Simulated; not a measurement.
**SnF4: guest atoms put in**

The task, for SnF4: test it as a host for Na.

Program: an electronic-structure code. Level of theory: DFT PBE+D3(BJ), scalar-relativistic, plane waves, PAW. These are calculated values, not measurements.

3 further runs of the same task are left out: 3 set aside as unsound or not needed.

### 1 The starting structure

Symmetry: I4/mmm, No. 139, tetragonal system. The conventional cell has a = 4.138 Å, b = 4.138 Å, c = 8.134 Å, α = 90.00°, β = 90.00°, γ = 90.00°. Around Sn (site symmetry 4/mmm) lie 6 F at 1.90 to 2.07 Å. Around F (site symmetry 4mm) lie 1 Sn at 1.90 Å. F (site symmetry mmm) is surrounded by 2 Sn at 2.07 Å.

Coordinates:

```
Sn F
1.0
    -2.06889    2.06889    4.06715
     2.06889   -2.06889    4.06715
     2.06889    2.06889   -4.06715
Sn F
1 4
Direct
  0.00000 0.00000 0.00000
  0.23382 0.23382 0.00000
  0.76618 0.76618 0.00000
  0.50000 0.00000 0.50000
  0.00000 0.50000 0.50000
```

This cell was relaxed beforehand with the same method: volume 13.93 Å³/atom, gap on the mesh 3.22 eV.

Reference energy of this cell: -9258.8375 eV (5 atoms, 6×6×6 mesh, zero smearing).

### 2 Case: 2 Na put on empty site 2 in one host cell

The empty site lies 1.96 Å from the nearest host atom; the cell of 1 host cell is widened for the start only if the site is tight.

The cell holds 1 Sn, 4 F, 2 Na: a = 5.346 Å, b = 5.346 Å, c = 5.346 Å, α = 131.22°, β = 131.22°, γ = 71.46°.

### 3 Quick check of gap, pressure and forces

input.yaml reads:

```yaml
crystal:
  lattice:
    - [-2.2076871016, 2.2076871016, 4.34]
    - [2.2076871016, -2.2076871016, 4.34]
    - [2.2076871016, 2.2076871016, -4.34]
  atoms:
    - { symbol: Sn, position: [0.0, 0.0, 1.0] }
    - { symbol: F, position: [0.2338241941, 0.2338241941, 1.0] }
    - { symbol: F, position: [0.7661758059, 0.7661758059, 1.0] }
    - { symbol: F, position: [0.5, 0.0, 0.5] }
    - { symbol: F, position: [0.0, 0.5, 0.5] }
    - { symbol: Na, position: [0.25, 0.75, 0.5] }
    - { symbol: Na, position: [0.75, 0.25, 0.5] }
basis:
  ecutwfc: 420
kpoints:
  mp_grid: { grid: [6, 6, 6] }
hamiltonian:
  xc: pbe
  dispersion: d3bj
scf:
  occupations: { method: gaussian, width: 0.1 }
output:
  forces: true
  stress: true
  eigenvalues: true
```

The run is started by

```sh
$ dft run input.yaml --threads 2 --pin off --max-ram 5120MiB --backend cpu --events-out ev --progress --plain --runs-dir out
```

Standard output, cut to the lines that bear on the results:

```text
[...]
SCF converged after 7 iterations
Free energy (F): -12235.193899 eV
[...]
E sigma→0 (E₀):  -12235.193899 eV
Fermi energy:    10.674440 eV
[...]
--- Forces (eV/Å), atoms counted from 1 ---
  atom   1  Sn     0.00000000     0.00000000     0.00000000
  atom   2  F      0.00000000     0.00000000     3.66394139
  atom   3  F      0.00000000    -0.00000000    -3.66394139
  atom   4  F      0.00000000     0.00000000    -0.00000000
  atom   5  F      0.00000000     0.00000000    -0.00000000
  atom   6  Na     0.00000000    -0.00000000     0.00000000
  atom   7  Na     0.00000000     0.00000000     0.00000000
[...]
--- Stress (GPa, compression-positive) ---
       23.890250      -0.000000       0.000000
       -0.000000      23.890250      -0.000000
       -0.000000      -0.000000      43.108377
  P = ⅓ Tr σ = 30.2963 GPa (302.963 kbar)
--- Band table (eV; the first three rows and the last of 30) ---
[...]
```

Wall time 1.1 s (2 threads of AMD EPYC 9R45 (Zen 5), shared host); peak memory 0.47 GiB.

From the probe: pressure 30.3 GPa, largest force 3.66 eV/Å, gap on this mesh 1.51 eV. Stress or forces are large, so a loose relaxation on a coarse mesh comes first.

### 4 Coarse relaxation

Edit input.yaml of step 3 so:

```diff
@@ -26 +26,6 @@
   eigenvalues: true
+relax:
+  adjacent_minimum: "off"
+  f_tol: 0.0325
+  max_steps: 70
+  cell: { stress_tol: 0.24 }
```

The run is started by

```sh
$ dft run input.yaml --threads 2 --pin off --max-ram 5120MiB --backend cpu --events-out ev --progress --plain --runs-dir out
```

Standard output, cut to the lines that bear on the results:

```text
Warning: RAYON_NUM_THREADS=2 ignored (pool sized by the plan → 2); use --threads N
[...]
Pseudopotentials: kind: paw
Pseudopotential: Sn, paw, valence charge 14, recommended cutoff 420 eV (normal), Sn.paw
Pseudopotential: F, paw, valence charge 7, recommended cutoff 420 eV (normal), F.paw
Pseudopotential: Na, paw, valence charge 9, recommended cutoff 420 eV (normal), Na.paw
Functional definition: PBE
[...]
Crystal: 7 atoms, lattice volume = 84.611 Å³
[...]
relax step   6: F+E_penalty+E_count = -12237.35430352 eV  Δ(F+E_penalty+E_count) = -2.320e-1 eV  max|allowed force component| = 2.400e-2 eV/Å  Δτ_max = 0.0000 Å  P = +3.496 GPa  Ω = 103.442 Å³  stress off target by 4.23e0 GPa  SCF on the basis re-selected at this cell (its energy is not [...]
SCF iter   7: F=-12237.412514 eV  HF=-12237.412514 eV  |F-HF|=2.92e-7  |Δ(HF+E_count)|=   6.50e-7  Δρ=1.94e-5  dr2=3.76e-7  ethr=1.17e-9  ⟨swp⟩=3.9  Hψ=4477  notcnv=0
[...]
```

### 5 The output, continued: 2 Na put on empty site 2 of 1 host cells, relaxed

Output, continued:

```text
relax step   7: F+E_penalty+E_count = -12237.41251400 eV  Δ(F+E_penalty+E_count) = -5.821e-2 eV  max|allowed force component| = 8.317e-2 eV/Å  Δτ_max = 0.0348 Å  P = +0.842 GPa  Ω = 108.725 Å³  energy of the carried Pulay correction = -1.989e-2 eV  (7 SCF iters, dr2 threshold 7.00e-7 eV, accepted)
Crystal: 7 atoms, lattice volume = 111.469 Å³
Basis set: ecut = 420 eV, 2129 PW (Γ), exchange–correlation on 80×80×80 points (8 copies of the dense FFT grid, shifted against one another)
iter 1 solved again at ethr=2.06e-5 eV; its pass at ethr=3.10e-3 eV (dr2=1.24e-2 eV) is discarded
SCF iter   1: F=—  HF=-12237.417019 eV  |F-HF|=—  |Δ(HF+E_count)|=         —  Δρ=4.33e-3  dr2=1.25e-2  ethr=2.06e-5  ⟨swp⟩=1.0  Hψ=5809  notcnv=0
preconditioner: auto → Resta (q_TF=auto, 2.461 Å⁻¹)  ε∞=2.7  [insulator: Δε(μ)=2.714 eV  Ē_g=20.385 eV  σ=0.100 eV  W_gap=1.00  n_scr=30 (ndim 8)  ℏωp=26.3 eV  f_vac=0.189  D(μ)=0.00/eV (n_scr^D=0)  ε∞_Penn≈2.7]
SCF iter   2: F=—  HF=-12237.413429 eV  |F-HF|=—  |Δ(HF+E_count)|=   3.59e-3  Δρ=2.21e-3  dr2=2.56e-3  ethr=2.06e-5  ⟨swp⟩=2.1  Hψ=1474  notcnv=0
SCF iter   3: F=—  HF=-12237.412776 eV  |F-HF|=—  |Δ(HF+E_count)|=   6.53e-4  Δρ=8.66e-4  dr2=6.51e-4  ethr=4.27e-6  ⟨swp⟩=2.0  Hψ=1560  notcnv=0
SCF iter   4: F=—  HF=-12237.412207 eV  |F-HF|=—  |Δ(HF+E_count)|=   5.69e-4  Δρ=2.17e-4  dr2=6.19e-5  ethr=1.08e-6  ⟨swp⟩=2.0  Hψ=1454  notcnv=0
SCF iter   5: F=—  HF=-12237.412198 eV  |F-HF|=—  |Δ(HF+E_count)|=   9.12e-6  Δρ=9.82e-5  dr2=9.51e-6  ethr=1.03e-7  ⟨swp⟩=2.0  Hψ=1484  notcnv=0
SCF iter   6: F=—  HF=-12237.412197 eV  |F-HF|=—  |Δ(HF+E_count)|=   6.13e-7  Δρ=5.46e-5  dr2=2.05e-6  ethr=1.58e-8  ⟨swp⟩=2.0  Hψ=1703  notcnv=0
SCF iter   7: F=-12237.412197 eV  HF=-12237.412197 eV  |F-HF|=1.05e-7  |Δ(HF+E_count)|=   5.72e-8  Δρ=1.19e-5  dr2=1.28e-7  ethr=1.17e-9  ⟨swp⟩=6.0  Hψ=4242  notcnv=0
SCF 8 converged in 7 iterations: F = -12237.412197 eV  dr2 = 1.28e-7
relax step   8: F+E_penalty+E_count = -12237.41219743 eV  Δ(F+E_penalty+E_count) = +3.166e-4 eV  max|allowed force component| = 1.741e-2 eV/Å  Δτ_max = 0.0403 Å  P = +0.015 GPa  Ω = 111.469 Å³  energy of the carried Pulay correction = -3.408e-2 eV  (7 SCF iters, dr2 threshold 7.00e-7 eV, accepted)
Basis set: ecut = 420 eV, 2129 PW (Γ), exchange–correlation on 90×90×90 points (8 copies of the dense FFT grid, shifted against one another)
iter 1 solved again at ethr=3.26e-7 eV; its pass at ethr=3.10e-3 eV (dr2=1.96e-4 eV) is discarded
SCF iter   1: F=—  HF=-12237.447691 eV  |F-HF|=—  |Δ(HF+E_count)|=         —  Δρ=1.07e-3  dr2=1.79e-4  ethr=3.26e-7  ⟨swp⟩=2.3  Hψ=7242  notcnv=0
preconditioner: auto → Resta (q_TF=auto, 2.461 Å⁻¹)  ε∞=2.7  [insulator: Δε(μ)=2.694 eV  Ē_g=20.400 eV  σ=0.100 eV  W_gap=1.00  n_scr=30 (ndim 8)  ℏωp=26.3 eV  f_vac=0.186  D(μ)=0.00/eV (n_scr^D=0)  ε∞_Penn≈2.7]
SCF iter   2: F=—  HF=-12237.451709 eV  |F-HF|=—  |Δ(HF+E_count)|=   4.02e-3  Δρ=4.67e-4  dr2=5.36e-5  ethr=2.98e-7  ⟨swp⟩=2.0  Hψ=1808  notcnv=0
SCF iter   3: F=—  HF=-12237.453112 eV  |F-HF|=—  |Δ(HF+E_count)|=   1.40e-3  Δρ=2.29e-4  dr2=6.32e-6  ethr=8.94e-8  ⟨swp⟩=2.0  Hψ=1412  notcnv=0
SCF iter   4: F=—  HF=-12237.453464 eV  |F-HF|=—  |Δ(HF+E_count)|=   3.52e-4  Δρ=1.01e-5  dr2=6.62e-8  ethr=1.05e-8  ⟨swp⟩=2.0  Hψ=1909  notcnv=0
SCF iter   5: F=—  HF=-12237.453533 eV  |F-HF|=—  |Δ(HF+E_count)|=   6.98e-5  Δρ=5.03e-6  dr2=1.68e-8  ethr=1.10e-10  ⟨swp⟩=2.0  Hψ=1891  notcnv=0
SCF iter   6: F=-12237.453533 eV  HF=-12237.453533 eV  |F-HF|=3.64e-10  |Δ(HF+E_count)|=   5.29e-9  Δρ=9.62e-7  dr2=7.14e-10  ethr=2.69e-12  ⟨swp⟩=3.2  Hψ=4082  notcnv=0
SCF 9 converged in 6 iterations: F = -12237.453533 eV  dr2 = 7.14e-10
relax step   9: F+E_penalty+E_count = -12237.45353349 eV  Δ(F+E_penalty+E_count) = -4.134e-2 eV  max|allowed force component| = 2.125e-2 eV/Å  Δτ_max = 0.0000 Å  P = +0.201 GPa  Ω = 111.469 Å³  stress off target by 6.42e-1 GPa  SCF on the basis re-selected at this cell (its energy is not comparable with the rows above)  (6 SCF iters)
basis re-selected at this cell: Δ(F+E_penalty+E_count) = -4.134e-2 eV, ΔP = +0.186 GPa vs the last step (what re-selecting the basis moved, of the pressure what is left beyond the Pulay correction that the steps carried, after the strain that the cell walked since its last selection, with what the two solves' SCF thresholds leave and, on support functions, any second-order correction that the steps lacked; it is no measure of the basis error at this ecutwfc). The dense FFT grid was sized anew with the basis: this SCF ran on 45×45×45 points, the steps before it on 40×40×40, so part of this shift can come from that change (see relax.cell in the input reference). This SCF's stress stands 6.42e-1 GPa from its target on what of the cell is left free (relax.cell.stress_tol is 2.40e-1 GPa) and its largest allowed force component is 2.12e-2 eV/Å (relax.f_tol is 3.25e-2 eV/Å): not within both, so this SCF does not close the relaxation
Crystal: 7 atoms, lattice volume = 112.543 Å³
Basis set: ecut = 420 eV, 2169 PW (Γ), exchange–correlation on 90×90×90 points (8 copies of the dense FFT grid, shifted against one another)
iter 1 solved again at ethr=4.11e-6 eV; its pass at ethr=3.10e-3 eV (dr2=2.46e-3 eV) is discarded
SCF iter   1: F=—  HF=-12237.454611 eV  |F-HF|=—  |Δ(HF+E_count)|=         —  Δρ=2.11e-3  dr2=2.55e-3  ethr=4.11e-6  ⟨swp⟩=2.0  Hψ=5795  notcnv=0
preconditioner: auto → Resta (q_TF=auto, 2.457 Å⁻¹)  ε∞=2.7  [insulator: Δε(μ)=2.701 eV  Ē_g=20.361 eV  σ=0.100 eV  W_gap=1.00  n_scr=30 (ndim 8)  ℏωp=26.2 eV  f_vac=0.192  D(μ)=0.00/eV (n_scr^D=0)  ε∞_Penn≈2.7]
SCF iter   2: F=—  HF=-12237.453940 eV  |F-HF|=—  |Δ(HF+E_count)|=   6.71e-4  Δρ=1.05e-3  dr2=5.09e-4  ethr=4.11e-6  ⟨swp⟩=2.0  Hψ=1396  notcnv=0
SCF iter   3: F=—  HF=-12237.454121 eV  |F-HF|=—  |Δ(HF+E_count)|=   1.81e-4  Δρ=4.02e-4  dr2=1.12e-4  ethr=8.48e-7  ⟨swp⟩=2.0  Hψ=1498  notcnv=0
SCF iter   4: F=—  HF=-12237.454098 eV  |F-HF|=—  |Δ(HF+E_count)|=   2.31e-5  Δρ=9.48e-5  dr2=9.05e-6  ethr=1.87e-7  ⟨swp⟩=2.0  Hψ=1456  notcnv=0
SCF iter   5: F=—  HF=-12237.454097 eV  |F-HF|=—  |Δ(HF+E_count)|=   3.22e-7  Δρ=3.39e-5  dr2=1.10e-6  ethr=1.51e-8  ⟨swp⟩=2.0  Hψ=1488  notcnv=0
SCF iter   6: F=-12237.454097 eV  HF=-12237.454097 eV  |F-HF|=1.53e-7  |Δ(HF+E_count)|=  3.38e-10  Δρ=2.08e-5  dr2=3.05e-7  ethr=1.17e-9  ⟨swp⟩=6.0  Hψ=4234  notcnv=0
SCF 10 converged in 6 iterations: F = -12237.454097 eV  dr2 = 3.05e-7
relax step  10: F+E_penalty+E_count = -12237.45409715 eV  Δ(F+E_penalty+E_count) = -5.637e-4 eV  max|allowed force component| = 6.636e-3 eV/Å  Δτ_max = 0.0196 Å  P = +0.003 GPa  Ω = 112.543 Å³  energy of the carried Pulay correction = -3.068e-3 eV  (6 SCF iters, dr2 threshold 7.00e-7 eV, accepted)
Crystal: 7 atoms, lattice volume = 112.803 Å³
Basis set: ecut = 420 eV, 2185 PW (Γ), exchange–correlation on 90×90×90 points (8 copies of the dense FFT grid, shifted against one another)
iter 1 solved again at ethr=4.53e-7 eV; its pass at ethr=3.10e-3 eV (dr2=2.72e-4 eV) is discarded
SCF iter   1: F=—  HF=-12237.453680 eV  |F-HF|=—  |Δ(HF+E_count)|=         —  Δρ=6.90e-4  dr2=3.00e-4  ethr=4.53e-7  ⟨swp⟩=3.0  Hψ=5406  notcnv=0
preconditioner: auto → Resta (q_TF=auto, 2.456 Å⁻¹)  ε∞=2.7  [insulator: Δε(μ)=2.698 eV  Ē_g=20.358 eV  σ=0.100 eV  W_gap=1.00  n_scr=30 (ndim 8)  ℏωp=26.2 eV  f_vac=0.193  D(μ)=0.00/eV (n_scr^D=0)  ε∞_Penn≈2.7]
SCF iter   2: F=—  HF=-12237.453604 eV  |F-HF|=—  |Δ(HF+E_count)|=   7.53e-5  Δρ=3.55e-4  dr2=6.05e-5  ethr=4.53e-7  ⟨swp⟩=2.0  Hψ=1418  notcnv=0
SCF iter   3: F=—  HF=-12237.453884 eV  |F-HF|=—  |Δ(HF+E_count)|=   2.80e-4  Δρ=1.40e-4  dr2=1.44e-5  ethr=1.01e-7  ⟨swp⟩=2.0  Hψ=1690  notcnv=0
SCF iter   4: F=—  HF=-12237.453882 eV  |F-HF|=—  |Δ(HF+E_count)|=   2.16e-6  Δρ=2.81e-5  dr2=7.62e-7  ethr=2.40e-8  ⟨swp⟩=2.0  Hψ=1412  notcnv=0
SCF iter   5: F=-12237.453882 eV  HF=-12237.453882 eV  |F-HF|=6.44e-8  |Δ(HF+E_count)|=   2.50e-7  Δρ=1.23e-5  dr2=1.05e-7  ethr=2.49e-10  ⟨swp⟩=5.3  Hψ=4188  notcnv=0
SCF 11 converged in 5 iterations: F = -12237.453882 eV  dr2 = 1.05e-7
relax step  11: F+E_penalty+E_count = -12237.45388235 eV  Δ(F+E_penalty+E_count) = +2.148e-4 eV  max|allowed force component| = 1.747e-3 eV/Å  Δτ_max = 0.0052 Å  P = -0.022 GPa  Ω = 112.803 Å³  energy of the carried Pulay correction = -3.854e-3 eV  (5 SCF iters, dr2 threshold 1.49e-7 eV, accepted)
iter 1 solved again at ethr=1.82e-8 eV; its pass at ethr=3.10e-3 eV (dr2=1.09e-5 eV) is discarded
SCF iter   1: F=—  HF=-12237.455800 eV  |F-HF|=—  |Δ(HF+E_count)|=         —  Δρ=2.77e-4  dr2=5.38e-6  ethr=1.82e-8  ⟨swp⟩=3.3  Hψ=8225  notcnv=0
preconditioner: auto → Resta (q_TF=auto, 2.456 Å⁻¹)  ε∞=2.7  [insulator: Δε(μ)=2.697 eV  Ē_g=20.358 eV  σ=0.100 eV  W_gap=1.00  n_scr=30 (ndim 8)  ℏωp=26.2 eV  f_vac=0.193  D(μ)=0.00/eV (n_scr^D=0)  ε∞_Penn≈2.7]
SCF iter   2: F=—  HF=-12237.457837 eV  |F-HF|=—  |Δ(HF+E_count)|=   2.04e-3  Δρ=1.36e-4  dr2=1.67e-6  ethr=8.96e-9  ⟨swp⟩=2.0  Hψ=1914  notcnv=0
SCF iter   3: F=—  HF=-12237.458397 eV  |F-HF|=—  |Δ(HF+E_count)|=   5.60e-4  Δρ=5.19e-5  dr2=2.09e-7  ethr=2.78e-9  ⟨swp⟩=2.1  Hψ=1733  notcnv=0
SCF iter   4: F=—  HF=-12237.458483 eV  |F-HF|=—  |Δ(HF+E_count)|=   8.61e-5  Δρ=2.60e-6  dr2=4.39e-9  ethr=3.48e-10  ⟨swp⟩=2.0  Hψ=1950  notcnv=0
SCF iter   5: F=-12237.458483 eV  HF=-12237.458483 eV  |F-HF|=4.66e-10  |Δ(HF+E_count)|=   5.06e-9  Δρ=1.45e-6  dr2=1.48e-9  ethr=2.69e-12  ⟨swp⟩=5.8  Hψ=3874  notcnv=0
SCF 12 converged in 5 iterations: F = -12237.458483 eV  dr2 = 1.48e-9
relax step  12: F+E_penalty+E_count = -12237.45848323 eV  Δ(F+E_penalty+E_count) = -4.601e-3 eV  max|allowed force component| = 3.142e-3 eV/Å  Δτ_max = 0.0000 Å  P = +0.004 GPa  Ω = 112.803 Å³  stress off target by 1.03e-1 GPa  SCF on the basis re-selected at this cell (its energy is not comparable with the rows above)  (5 SCF iters)
basis re-selected at this cell: Δ(F+E_penalty+E_count) = -4.601e-3 eV, ΔP = +0.026 GPa vs the last step (what re-selecting the basis moved, of the pressure what is left beyond the Pulay correction that the steps carried, after the strain that the cell walked since its last selection, with what the two solves' SCF thresholds leave and, on support functions, any second-order correction that the steps lacked; it is no measure of the basis error at this ecutwfc). This SCF's stress stands 1.03e-1 GPa from its target on what of the cell is left free (relax.cell.stress_tol is 2.40e-1 GPa) and its largest allowed force component is 3.14e-3 eV/Å (relax.f_tol is 3.25e-2 eV/Å): within both
SCF converged after 5 iterations
Free energy (F): -12237.458483 eV
Harris-Foulkes:  -12237.458483 eV  (|F-HF|=4.66e-10)
Internal energy: -12237.458483 eV  (E = F + TS)
E sigma→0 (E₀):  -12237.458483 eV
Fermi energy:    6.015676 eV
--- Per-component energies (eV) ---
  E_band       = -722.653522
  E_kinetic    = 1253.891248
  E_local      = -6043.883148  (includes V_loc(G=0)·N_el)
  E_nonlocal   = 490.149076
  E_hartree    = 2437.741328
  E_xc         = -783.572180
  E_vxc        = -609.424717  (∫ρ·V_xc dr)
  E_paw        = -5458.289047  (= ΣΔE_a)
  E_vpaw       = -688.877830  (= ΣTr[D̂ρ^β])
  E_aug_tail   = 0.008254  (compensation charges beyond the density's cutoff)
  E_ewald      = -4132.579738
  E_disp       = -0.924276  (pairwise vdW)
  E_smearing   = -0.000000  (= −TS)
  E_closure    = -0.000000  (closes the sum)
  Σ components = -12237.458483   (vs F -12237.458483, Δ=0.00e0)
--- Forces (eV/Å), atoms counted from 1 ---
  atom   1  Sn    -0.00000000    -0.00000000    -0.00000000
  atom   2  F     -0.00000000     0.00000000    -0.00314241
  atom   3  F      0.00000000     0.00000000     0.00314241
  atom   4  F     -0.00000000     0.00000000    -0.00000000
  atom   5  F      0.00000000    -0.00000000    -0.00000000
  atom   6  Na     0.00000000     0.00000000     0.00000000
  atom   7  Na    -0.00000000     0.00000000    -0.00000000
  max |Σ_I F_I| component: 8.67e-19 eV/Å
--- Stress (GPa, compression-positive) ---
       -0.044827      -0.000000      -0.000000
       -0.000000      -0.044827       0.000000
       -0.000000       0.000000       0.102545
  P = ⅓ Tr σ = 0.0043 GPa (0.043 kbar)
--- Band table (eV; the first three rows and the last of 30) ---
  k-point 0: bands = ["-46.6500", "-46.6436", "-18.7983", "-18.6023", "-18.5969", "-18.5969", "-18.5663", "-18.5411", "-18.5411", "-18.5186", "-18.3411", "-18.3139", "-16.6052", "-16.6052", "-16.5714", "-16.3671", "-16.2115", "-1.5598", "-1.3335", "-1.3335", "-1.0901", "-0.2253", "-0.2253", "0.1727", "0.3438", "0.3438", "0.4659", "0.6169", "0.6169", "1.7030", "8.8822", "9.2638", "10.1103", "10.1103", "13.2775", "13.2775", "13.5902"]
  k-point 1: bands = ["-46.6492", "-46.6444", "-18.8204", "-18.7869", "-18.7819", "-18.5865", "-18.5804", "-18.5385", "-18.4863", "-18.2860", "-18.2676", "-18.1667", "-16.6060", "-16.6057", "-16.5726", "-16.3949", "-16.3049", "-2.6616", "-1.0304", "-0.9772", "-0.3986", "-0.3896", "-0.1004", "0.1314", "0.2622", "0.3472", "0.3708", "0.4211", "0.6645", "2.3171", "8.9130", "8.9734", "9.3721", "10.2591", "12.5973", "12.7648", "13.5044"]
  k-point 2: bands = ["-46.6475", "-46.6459", "-19.0160", "-18.9802", "-18.7524", "-18.5829", "-18.5471", "-18.5332", "-18.3913", "-18.2148", "-18.0585", "-17.9768", "-16.6078", "-16.6066", "-16.5750", "-16.5016", "-16.4549", "-3.5333", "-0.7005", "-0.6486", "-0.3803", "-0.3502", "-0.0001", "0.1217", "0.2707", "0.3278", "0.3314", "0.3467", "0.7957", "3.6889", "8.0328", "8.2545", "8.3786", "11.0434", "12.3130", "12.3229", "12.8549"]
  k-point 29: bands = ["-46.6500", "-46.6436", "-18.8162", "-18.5966", "-18.5966", "-18.5742", "-18.5468", "-18.5413", "-18.5413", "-18.4798", "-18.4547", "-18.2672", "-16.6055", "-16.6055", "-16.5714", "-16.3666", "-16.2142", "-1.8484", "-1.4234", "-1.4234", "-0.6182", "-0.1072", "-0.1072", "0.0264", "0.2558", "0.3424", "0.3424", "0.6137", "0.6137", "2.1255", "7.4295", "10.2813", "10.2813", "10.8871", "12.5916", "13.2816", "13.4627"]
--- Relaxed structure (9 steps of the walk, 9 accepted, 3 SCFs on fresh bases) ---
  F+E_penalty+E_count = -12237.45848323 eV   max|allowed force component| = 3.142e-3 eV/Å   (the final SCF, on the basis selected at the relaxed cell)
  cell:  # Å, volume = 112.8029 Å³
    - [-2.3633488382700936, 2.3633488382700936, 5.048992713518674]
    - [2.3633488382700936, -2.3633488382700936, 5.048992713518674]
    - [2.3633488382700936, 2.3633488382700936, -5.048992713518674]
  atoms:
    - { symbol: Sn, position: [-5.551115123125783e-17, -5.551115123125783e-17, 0.9999999999999999] }
    - { symbol: F, position: [0.23611072450877596, 0.23611072450877596, 0.9999999999999999] }
    - { symbol: F, position: [0.7638892754912239, 0.7638892754912239, 0.9999999999999999] }
    - { symbol: F, position: [0.49999999999999994, -9.99264675101846e-19, 0.49999999999999994] }
    - { symbol: F, position: [-9.992646751018475e-19, 0.49999999999999994, 0.49999999999999994] }
    - { symbol: Na, position: [0.24999999999999994, 0.75, 0.49999999999999994] }
    - { symbol: Na, position: [0.75, 0.24999999999999994, 0.49999999999999994] }
```

Wall time 15 s (2 threads of AMD EPYC 9R45 (Zen 5), shared host); peak memory 0.56 GiB.

Step by step:

```
step  energy from step 1 (eV/cell)  largest force component (eV/Å)  pressure (GPa)  volume (Å³)
   1                        0.0000                          3.6639           30.30        84.61
   2                       -1.7269                          0.8338            7.75        96.65
   3                       -1.9015                          0.2844            1.56       102.20
   4                       -1.9207                          0.0910           -0.10       103.75
   5                       -1.9284                          0.0284            0.13       103.44
   6                       -2.1604                          0.0240            3.50       103.44
   7                       -2.2186                          0.0832            0.84       108.73
   8                       -2.2183                          0.0174            0.01       111.47
   9                       -2.2596                          0.0212            0.20       111.47
  10                       -2.2602                          0.0066            0.00       112.54
  11                       -2.2600                          0.0017           -0.02       112.80
  12                       -2.2646                          0.0031            0.00       112.80
```

Step 1 is the start. Steps 6, 9, 12 repeat the geometry before on a plane-wave basis chosen anew for that cell, so the energy can jump there without any move; the table keeps such jumps.

| input's cell | before | after | change |
| --- | --- | --- | --- |
| a (Å) | 5.346 | 6.055 | +13.3 % |
| b (Å) | 5.346 | 6.055 | +13.3 % |
| c (Å) | 5.346 | 6.055 | +13.3 % |
| α (°) | 131.22 | 134.05 | +2.83° |
| β (°) | 131.22 | 134.05 | +2.83° |
| γ (°) | 71.46 | 67.01 | -4.45° |
| volume (Å³/atom) | 12.09 | 16.11 | +33.3 % |

The largest move, 0.02 Å, apart from the change of the cell, is shared by several atoms, F2 among them.

(Part 1 of 3 ends here.)
